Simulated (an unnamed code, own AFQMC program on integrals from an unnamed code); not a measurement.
**ZrSiH3 (doublet): quantum Monte Carlo beside coupled cluster at distance Zr1–Si2 = 2.480 Å, def2-SVP**

Aim: compute ZrSiH3 (doublet) with auxiliary-field quantum Monte Carlo on the same integrals as coupled cluster, and set the energies side by side.

Computed with the unnamed code, Gaussian basis, and an in-house AFQMC program on its integrals; all values are calculated. Level: def2-SVP, frozen cores.

Plan: CCSD(T) on ROHF; PBE (unrestricted); CCSDT(Q) on ROHF; r2SCAN (unrestricted); PBE0 (unrestricted); B3LYP (unrestricted); wB97M-V (unrestricted); B2PLYP (unrestricted); Phaseless AFQMC, CISD trial on ROHF; CCSD(T) on UHF; CCSDT(Q) on UHF; Phaseless AFQMC, CISD trial on UHF.

10 further runs of the same task are left out: 10 that didn't finish.

### 1 What is computed

The geometry derives from a PBE0/def2-TZVP stationary point (not a proven minimum). One bond is set to the value named and the two fragments are kept rigid. No spin-orbit coupling is included. Elements past krypton take def2 core potentials.

5 atoms, charge 0, spin multiplicity 2.

Atoms are counted from 1 here; the program's logs count them from 0.

Bond lengths: Zr1–Si2 2.480 Å, Si2–H3 1.502 Å, Si2–H4 1.499 Å, Si2–H5 1.499 Å. Angles: Zr1–Si2–H3 108.5°, Zr1–Si2–H4 115.3°, Zr1–Si2–H5 115.3°, H3–Si2–H4 105.6°, H3–Si2–H5 105.6°, H4–Si2–H5 105.6°.

### 2 CCSD(T) on ROHF

The input, in.yaml:

```yaml
crystal:
  periodic: [false, false, false]
  atoms:
    - {symbol: Zr, position_ang: [0.000302, 0.000000, 0.645163]}
    - {symbol: Si, position_ang: [0.003675, 0.000000, -1.834835]}
    - {symbol: H, position_ang: [-1.420220, 0.000000, -2.313894]}
    - {symbol: H, position_ang: [0.645217, 1.194272, -2.475250]}
    - {symbol: H, position_ang: [0.645217, -1.194272, -2.475250]}
basis:
  gaussian: {orbitals: def2-SVP}
magnetization: {spin_polarized: false, initial_magnetization: 1}
correlation: {method: ccsd_t, electrons: outside_noble_gas, hamiltonian_folder: ham}
```

Launch:

```console
dft run in.yaml --threads 1 --pin off --events-out ev --progress --plain --max-ram 24576MiB --backend cuda --devices 0, --max-vram 18GiB
```

The program printed, shortened:

```text
Functional definition: HF
  name "HF"
  cite "Fock, Z. Phys. 61, 126 (1930) doi:10.1007/BF01340294"
  parent pbe
[...]
652 factors; integrals over basis functions are off by at most 1.1e-3 eV
[...]
mean field -9169.23501762 eV, -336.9631717668 hartree, gradient 2.6e-6 eV, S^2 0.750000; 31 other end points of the search recorded, 0 dependent functions left out
[...]
determinant -9169.23501762 eV, -336.9631717668 hartree, with singles and doubles -9174.82051855 eV, -337.1684351401 hartree
determinant -9169.22804234 eV, -336.9629154300 hartree, with singles and doubles -9174.80924779 eV, -337.1680209471 hartree
determinant -9169.10944607 eV, -336.9585570975 hartree, with singles and doubles -9174.77338329 eV, -337.1667029513 hartree
determinant -9169.10297555 eV, -336.9583193101 hartree, with singles and doubles -9174.77185980 eV, -337.1666469637 hartree
determinant -9168.38495765 eV, -336.9319326392 hartree, with singles and doubles -9173.93935006 eV, -337.1360527951 hartree
determinant -9168.30799992 eV, -336.9291044946 hartree, with singles and doubles -9173.84816247 eV, -337.1327017130 hartree
determinant -9168.26843122 eV, -336.9276503717 hartree, with singles and doubles -9173.71627156 eV, -337.1278548115 hartree
determinant -9167.89983600 eV, -336.9141047471 hartree, with singles and doubles -9173.50329563 eV, -337.1200280906 hartree
determinant -9167.84380693 eV, -336.9120457171 hartree, with singles and doubles -9173.29611336 eV, -337.1124142824 hartree
[...]
determinant -9166.51808003 eV, -336.8633261521 hartree, with singles and doubles -9171.94354017 eV, -337.0627081346 hartree
determinant -9169.23501762 eV, -336.9631717668 hartree, with singles and doubles -9174.91562321 eV, -337.1719301719 hartree
determinant -9169.22804234 eV, -336.9629154300 hartree, with singles and doubles -9174.83850193 eV, -337.1690960170 hartree
determinant -9169.10944607 eV, -336.9585570975 hartree, with singles and doubles -9174.82657701 eV, -337.1686577843 hartree
determinant -9169.10297555 eV, -336.9583193101 hartree, with singles and doubles -9174.81134401 eV, -337.1680979817 hartree
determinant -9169.10944607 eV, -336.9585570974 hartree, with singles and doubles -9174.77337413 eV, -337.1667026144 hartree
determinant -9169.10944607 eV, -336.9585570974 hartree, with singles and doubles -9174.82657833 eV, -337.1686578328 hartree
[...]
unrestricted determinant -9169.70128835 eV, -336.9803068999 hartree, S^2 1.6345
9 core orbitals not correlated: weight in the atoms' cores, before any rotation towards them, 0.998 or more for the frozen orbitals, at most 0.001 for the correlated occupied ones
reference -9169.23501762 eV, -336.9631717668 hartree; 6, 5 occupied and 49, 50 virtual orbitals, 652 factors
second order -4.46667534 eV of doubles, -0.00980751 eV of singles
cycle   1  -5.68060426 eV  change    1.3e-6 eV  update   7.9e-6
[...]
cycle   9  -5.68054317 eV  change    4.7e-6 eV  update   2.2e-6
perturbative correction -0.23151999 eV, -0.0085082026 hartree
WARN: the results are in doubt because among natural orbitals the method converges to other amplitudes
Total energy: -9175.14708077 eV, -337.1804360803 hartree
In doubt: among natural orbitals the method converges to other amplitudes
```

Wall time 43 s (1 × NVIDIA H100 80GB HBM3 with 1 thread of AMD EPYC 7R13 (Zen 3), shared host); peak host memory 0.81 GiB.

From the report: correlation -5.9121 eV; T1 0.247; largest double amplitude 0.15. The program marks this result as in doubt; its last lines say why.

This run also writes the integrals to the folder ham.

### 3 PBE (unrestricted)

in.yaml, as its differences from that of step 2:

```diff
@@ -10,3 +10,4 @@
   gaussian: {orbitals: def2-SVP}
-magnetization: {spin_polarized: false, initial_magnetization: 1}
-correlation: {method: ccsd_t, electrons: outside_noble_gas, hamiltonian_folder: ham}
+magnetization: {spin_polarized: true, initial_magnetization: 1}
+hamiltonian: {xc: {name: PBE}}
+output: {orbitals: {seedname: orbitals}}
```

Launch:

```console
dft run in.yaml --threads 1 --pin off --events-out ev --progress --plain --max-ram 8192MiB --backend cpu
```

The program printed, shortened:

```text
Functional definition: PBE
  name "PBE"
  cite "Perdew, Burke & Ernzerhof, Phys. Rev. Lett. 77, 3865 (1996) doi:10.1103/PhysRevLett.77.3865"
  parent pbe
[...]
648 factors; their error is unknown
[...]
mean field -9195.75751855 eV, -337.9378556983 hartree, gradient 3.1e-6 eV, S^2 1.585411; 19 other end points of the search recorded, 0 dependent functions left out
reference -9195.75756283 eV, -337.9378573256 hartree; 15, 14 occupied and 49, 50 virtual orbitals, 648 factors
Total energy: -9195.75756283 eV, -337.9378573256 hartree
```

Run time: 47 s. Hardware: 1 thread of AMD EPYC 7R13 (Zen 3), shared host; peak memory 0.73 GiB.

From the report: ⟨S²⟩ of the determinant 1.585 (pure doublet: 0.75). The determinant is far from a pure spin state, so its energy mixes those of several spin states (harmless only where they are near-degenerate, as at dissociation).

### 4 CCSDT(Q) on ROHF

in.yaml, as its differences from that of step 3:

```diff
@@ -10,4 +10,3 @@
   gaussian: {orbitals: def2-SVP}
-magnetization: {spin_polarized: true, initial_magnetization: 1}
-hamiltonian: {xc: {name: PBE}}
-output: {orbitals: {seedname: orbitals}}
+magnetization: {spin_polarized: false, initial_magnetization: 1}
+correlation: {method: ccsdt_q, electrons: outside_noble_gas}
```

Launch:

```console
dft run in.yaml --threads 1 --pin off --events-out ev --progress --plain --max-ram 24576MiB --backend cuda --devices 0, --max-vram 18GiB
```

The program printed, shortened:

```text
Functional definition: HF
  name "HF"
  cite "Fock, Z. Phys. 61, 126 (1930) doi:10.1007/BF01340294"
  parent pbe
[...]
1124 factors; integrals over basis functions are off by at most 1.7e-7 eV
[...]
mean field -9169.23503726 eV, -336.9631724886 hartree, gradient 2.9e-6 eV, S^2 0.750000; 31 other end points of the search recorded, 0 dependent functions left out
[...]
determinant -9169.23503726 eV, -336.9631724886 hartree, with singles and doubles -9174.82052761 eV, -337.1684354730 hartree
determinant -9169.22806179 eV, -336.9629161449 hartree, with singles and doubles -9174.80925686 eV, -337.1680212806 hartree
determinant -9169.10946643 eV, -336.9585578457 hartree, with singles and doubles -9174.77339021 eV, -337.1667032053 hartree
determinant -9169.10299634 eV, -336.9583200742 hartree, with singles and doubles -9174.77186642 eV, -337.1666472071 hartree
[...]
determinant -9169.10299634 eV, -336.9583200742 hartree, with singles and doubles -9174.81135088 eV, -337.1680982343 hartree
determinant -9169.10946643 eV, -336.9585578456 hartree, with singles and doubles -9174.77338126 eV, -337.1667028765 hartree
determinant -9169.10946643 eV, -336.9585578456 hartree, with singles and doubles -9174.82659163 eV, -337.1686583217 hartree
[...]
unrestricted determinant -9169.70131212 eV, -336.9803077735 hartree, S^2 1.6345
9 core orbitals not correlated: weight in the atoms' cores, before any rotation towards them, 0.998 or more for the frozen orbitals, at most 0.001 for the correlated occupied ones
reference -9169.23503726 eV, -336.9631724886 hartree; 6, 5 occupied and 49, 50 virtual orbitals, 1124 factors
second order -4.46669834 eV of doubles, -0.00980756 eV of singles
cycle   1  -5.21326316 eV  change   -7.4e-1 eV  update   9.9e-2
[...]
cycle 276  -5.89432550 eV  change    4.2e-9 eV  update   1.9e-7
perturbative correction -0.02213881 eV, -0.0008135863 hartree
Total energy: -9175.15150157 eV, -337.1805985416 hartree
```

Run time: 76 s. Hardware: 1 × NVIDIA H100 80GB HBM3 with 1 thread of AMD EPYC 7R13 (Zen 3), shared host; peak host memory 0.92 GiB.

From the report: correlation -5.9165 eV; T1 0.157; largest double amplitude 0.19.

### 5 r2SCAN (unrestricted)

in.yaml, as its differences from that of step 4:

```diff
@@ -10,3 +10,3 @@
   gaussian: {orbitals: def2-SVP}
-magnetization: {spin_polarized: false, initial_magnetization: 1}
-correlation: {method: ccsdt_q, electrons: outside_noble_gas}
+magnetization: {spin_polarized: true, initial_magnetization: 1}
+hamiltonian: {xc: {name: r2SCAN}}
```

Launch:

```console
dft run in.yaml --threads 1 --pin off --events-out ev --progress --plain --max-ram 8192MiB --backend cpu
```

The program printed, shortened:

```text
Functional definition: r2SCAN
  name "r2SCAN"
  cite "Furness, Kaplan, Ning, Perdew & Sun, J. Phys. Chem. Lett. 11, 8208 (2020) doi:10.1021/acs.jpclett.0c02405"
  cite "Furness, Kaplan, Ning, Perdew & Sun, J. Phys. Chem. Lett. 11, 9248 (2020) doi:10.1021/acs.jpclett.0c03077"
  parent r2scan
[...]
648 factors; their error is unknown
[...]
mean field -9199.61114014 eV, -338.0794736796 hartree, gradient 3.6e-6 eV, S^2 1.663782; 20 other end points of the search recorded, 0 dependent functions left out
reference -9199.61116681 eV, -338.0794746600 hartree; 15, 14 occupied and 49, 50 virtual orbitals, 648 factors
Total energy: -9199.61116681 eV, -338.0794746600 hartree
```

It took 1.9 min on 1 thread of AMD EPYC 7R13 (Zen 3), shared host; peak memory 0.73 GiB.

From the report: ⟨S²⟩ of the determinant 1.664 (pure doublet: 0.75). The determinant is far from a pure spin state, so its energy mixes those of several spin states (harmless only where they are near-degenerate, as at dissociation).

### 6 PBE0 (unrestricted)

in.yaml, as its differences from that of step 5:

```diff
@@ -11,2 +11,3 @@
 magnetization: {spin_polarized: true, initial_magnetization: 1}
-hamiltonian: {xc: {name: r2SCAN}}
+hamiltonian: {xc: {name: PBE0}}
+output: {orbitals: {seedname: orbitals}}
```

Launched as before.

The program printed, shortened:

```text
Functional definition: PBE0
  name "PBE0"
  cite "Adamo & Barone, J. Chem. Phys. 110, 6158 (1999) doi:10.1063/1.478522"
  cite "Perdew, Burke & Ernzerhof, Phys. Rev. Lett. 77, 3865 (1996) doi:10.1103/PhysRevLett.77.3865"
  parent pbe
[...]
652 factors; integrals over basis functions are off by at most 1.1e-3 eV
[...]
mean field -9196.01921675 eV, -337.9474729300 hartree, gradient 6.0e-6 eV, S^2 1.600844; 5 other end points of the search recorded, 0 dependent functions left out
reference -9196.01924963 eV, -337.9474741383 hartree; 15, 14 occupied and 49, 50 virtual orbitals, 652 factors
Total energy: -9196.01924963 eV, -337.9474741383 hartree
```

It took 13 s on 1 thread of AMD EPYC 7R13 (Zen 3), shared host; peak memory 1.6 GiB.

From the report: ⟨S²⟩ of the determinant 1.601 (pure doublet: 0.75). The determinant is far from a pure spin state, so its energy mixes those of several spin states (harmless only where they are near-degenerate, as at dissociation).

### 7 B3LYP (unrestricted)

in.yaml, as its differences from that of step 6:

```diff
@@ -11,3 +11,2 @@
 magnetization: {spin_polarized: true, initial_magnetization: 1}
-hamiltonian: {xc: {name: PBE0}}
-output: {orbitals: {seedname: orbitals}}
+hamiltonian: {xc: {name: B3LYP}}
```

Same command.

The program printed, shortened:

```text
Functional definition: B3LYP
  name "B3LYP"
  cite "Stephens, Devlin, Chabalowski & Frisch, J. Phys. Chem. 98, 11623 (1994) doi:10.1021/j100096a001"
  cite "Becke, Phys. Rev. A 38, 3098 (1988) doi:10.1103/PhysRevA.38.3098"
  cite "Lee, Yang & Parr, Phys. Rev. B 37, 785 (1988) doi:10.1103/PhysRevB.37.785"
  cite "Vosko, Wilk & Nusair, Can. J. Phys. 58, 1200 (1980) doi:10.1139/p80-159"
[...]
652 factors; integrals over basis functions are off by at most 1.1e-3 eV
[...]
mean field -9200.86620955 eV, -338.1255966300 hartree, gradient 2.8e-6 eV, S^2 1.532259; 5 other end points of the search recorded, 0 dependent functions left out
reference -9200.86644581 eV, -338.1256053121 hartree; 15, 14 occupied and 49, 50 virtual orbitals, 652 factors
Total energy: -9200.86644581 eV, -338.1256053121 hartree
```

It took 14 s on 1 thread of AMD EPYC 7R13 (Zen 3), shared host; peak memory 1.6 GiB.

From the report: ⟨S²⟩ of the determinant 1.532 (pure doublet: 0.75). The determinant is far from a pure spin state, so its energy mixes those of several spin states (harmless only where they are near-degenerate, as at dissociation).

### 8 wB97M-V (unrestricted)

in.yaml, as its differences from that of step 7:

```diff
@@ -11,2 +11,3 @@
 magnetization: {spin_polarized: true, initial_magnetization: 1}
-hamiltonian: {xc: {name: B3LYP}}
+hamiltonian: {xc: {name: wB97M-V}}
+output: {orbitals: {seedname: orbitals}}
```

Same command.

The program printed, shortened:

```text
Functional definition: wB97M-V
  name "wB97M-V"
  cite "Mardirossian & Head-Gordon, J. Chem. Phys. 144, 214110 (2016) doi:10.1063/1.4952647"
  cite "Becke, J. Chem. Phys. 107, 8554 (1997) doi:10.1063/1.475007"
  cite "Vydrov & Van Voorhis, J. Chem. Phys. 133, 244103 (2010) doi:10.1063/1.3521275"
  # Of w^i u^j: cxij and so on, Table III.
[...]
  gx(w, u) = 1 - cx + cx01*u + cx10*w
  gss(w, u) = css00 + css04*u^4 + css10*w + css20*w^2 + css43*w^4*u^3
  gos(w, u) = cos00 + cos10*w + (cos20 + cos21*u)*w^2 + (cos60 + cos61*u)*w^6
[...]
      + integral(e_c_pw_mod_opposite_spin*gos(b97_w_opposite, b97_u_opposite)) + vv10(b, c)
652 factors; integrals over basis functions are off by at most 1.1e-3 eV
220 factors; integrals over basis functions are off by at most 4.4e-5 eV
[...]
mean field -9196.38509829 eV, -337.9609188283 hartree, gradient 9.2e-6 eV, S^2 1.312515; 5 other end points of the search recorded, 0 dependent functions left out
reference -9196.38514742 eV, -337.9609206341 hartree; 15, 14 occupied and 49, 50 virtual orbitals, 652 factors
Total energy: -9196.38514742 eV, -337.9609206341 hartree
```

Wall time 52 s (1 thread of AMD EPYC 7R13 (Zen 3), shared host); peak memory 1.6 GiB.

From the report: ⟨S²⟩ of the determinant 1.313 (pure doublet: 0.75). The determinant is far from a pure spin state, so its energy mixes those of several spin states (harmless only where they are near-degenerate, as at dissociation).

### 9 B2PLYP (unrestricted)

in.yaml, as its differences from that of step 8:

```diff
@@ -11,3 +11,3 @@
 magnetization: {spin_polarized: true, initial_magnetization: 1}
-hamiltonian: {xc: {name: wB97M-V}}
-output: {orbitals: {seedname: orbitals}}
+hamiltonian: {xc: {name: B2PLYP}}
+correlation: {electrons: outside_noble_gas}
```

The command is unchanged.

The program printed, shortened:

```text
Functional definition: B2PLYP
  name "B2PLYP"
  cite "Grimme, J. Chem. Phys. 124, 034108 (2006) doi:10.1063/1.2148954"
  cite "Becke, Phys. Rev. A 38, 3098 (1988) doi:10.1103/PhysRevA.38.3098"
  cite "Lee, Yang & Parr, Phys. Rev. B 37, 785 (1988) doi:10.1103/PhysRevB.37.785"
[...]
652 factors; integrals over basis functions are off by at most 1.1e-3 eV
[...]
mean field -9190.04393969 eV, -337.7278855480 hartree, gradient 2.3e-6 eV, S^2 1.564034; 7 other end points of the search recorded, 0 dependent functions left out
9 core orbitals not correlated: weight in the atoms' cores, before any rotation towards them, 0.999 or more for the frozen orbitals, at most 0.000 for the correlated occupied ones
reference -9190.04408848 eV, -337.7278910160 hartree; 6, 5 occupied and 49, 50 virtual orbitals, 652 factors
second order -5.46760802 eV of doubles, -0.00000000 eV of singles
Total energy: -9191.52034264 eV, -337.7821423559 hartree
```

Wall time 21 s (1 thread of AMD EPYC 7R13 (Zen 3), shared host); peak memory 1.6 GiB.

From the report: ⟨S²⟩ of the determinant 1.564 (pure doublet: 0.75). The determinant is far from a pure spin state, so its energy mixes those of several spin states (harmless only where they are near-degenerate, as at dissociation).

### 10 Phaseless AFQMC, CISD trial on ROHF

It reads the integrals that the CCSD(T) run on this determinant wrote.

Launch:

```console
afqmc ham --method phaseless --trial cisd --walkers 4000 --populations 20 --least-time 60 --time-step 0.005 --steps-per-block 50 --equilibration-blocks 40 --max-blocks 4000 --target-error 0.0002 --factor-cut 1e-05 --start spin_pure --seed 1263 --release-times 0.24,0.5,1,1.5 --release-step 0.02 --release-every 3 --taylor-order 6
```

The program printed:

```text
orbitals 55  electrons 6 5  factors 458 of 652
reference energy -336.96317177 Eh
CCSD correlation -0.20875682 Eh in 64 cycles, weight of the determinant in the CISD state 0.3255
energy of the start -337.171925 Eh
 block  time / (1/Eh)  mean weight  energy / Eh
     1     0.250  0.9997  -337.168142
     2     0.500  0.9998  -337.168379
     3     0.750  0.9998  -337.169608
     4     1.000  0.9997  -337.170937
     5     1.250  0.9998  -337.172182
     6     1.500  0.9999  -337.172635
     7     1.750  1.0002  -337.173635
     8     2.000  1.0001  -337.174295
     9     2.250  0.9998  -337.174717
    10     2.500  0.9997  -337.175593
    13     3.250  1.0000  -337.176540
    17     4.250  0.9998  -337.177965
    21     5.250  1.0001  -337.179300
    25     6.250  1.0001  -337.179303
    29     7.250  1.0002  -337.178129
    33     8.250  1.0001  -337.179125
    37     9.250  0.9998  -337.178782
    41    10.250  1.0001  -337.178826
    45    11.250  0.9999  -337.177692
    49    12.250  0.9999  -337.178750
    53    13.250  1.0001  -337.177001
    57    14.250  1.0001  -337.176086
    61    15.250  0.9999  -337.176819
    65    16.250  1.0001  -337.177218
    69    17.250  1.0003  -337.178978
    73    18.250  1.0000  -337.179280
    77    19.250  1.0000  -337.177970
    81    20.250  0.9998  -337.175704
    85    21.250  0.9995  -337.176376
    89    22.250  1.0002  -337.176075
    93    23.250  1.0003  -337.176485
    97    24.250  1.0002  -337.177433
   101    25.250  1.0000  -337.175944
   105    26.250  1.0001  -337.178584
   109    27.250  0.9996  -337.176876
   113    28.250  0.9999  -337.176979
   117    29.250  1.0000  -337.176936
   121    30.250  1.0002  -337.175682
   125    31.250  1.0003  -337.179276
   129    32.250  1.0002  -337.175991
   133    33.250  1.0001  -337.176158
   137    34.250  1.0002  -337.177300
   141    35.250  1.0000  -337.175743
   145    36.250  1.0006  -337.175866
   149    37.250  1.0001  -337.176356
   153    38.250  0.9999  -337.177841
   157    39.250  1.0000  -337.175260
   161    40.250  1.0002  -337.176094
   165    41.250  1.0000  -337.177569
error from the spread of 20 populations
released: time / (1/Eh)  energy / Eh  error  mean overlap
  0.24  -337.177587  0.000259  0.9985
  0.50  -337.178047  0.000253  0.9966
  1.00  -337.178347  0.000256  0.9941
  1.50  -337.178082  0.000327  0.9956
energy -337.177033 +/- 0.000260 Eh
```

Hardware: 1 × NVIDIA H100 80GB HBM3 with 2 threads of AMD EPYC 7R13 (Zen 3), shared host.

Energy -9175.0545 ± 0.0071 eV. Caveats: constraint bias not in the error; other amplitudes.

[end of part 1 of 2]
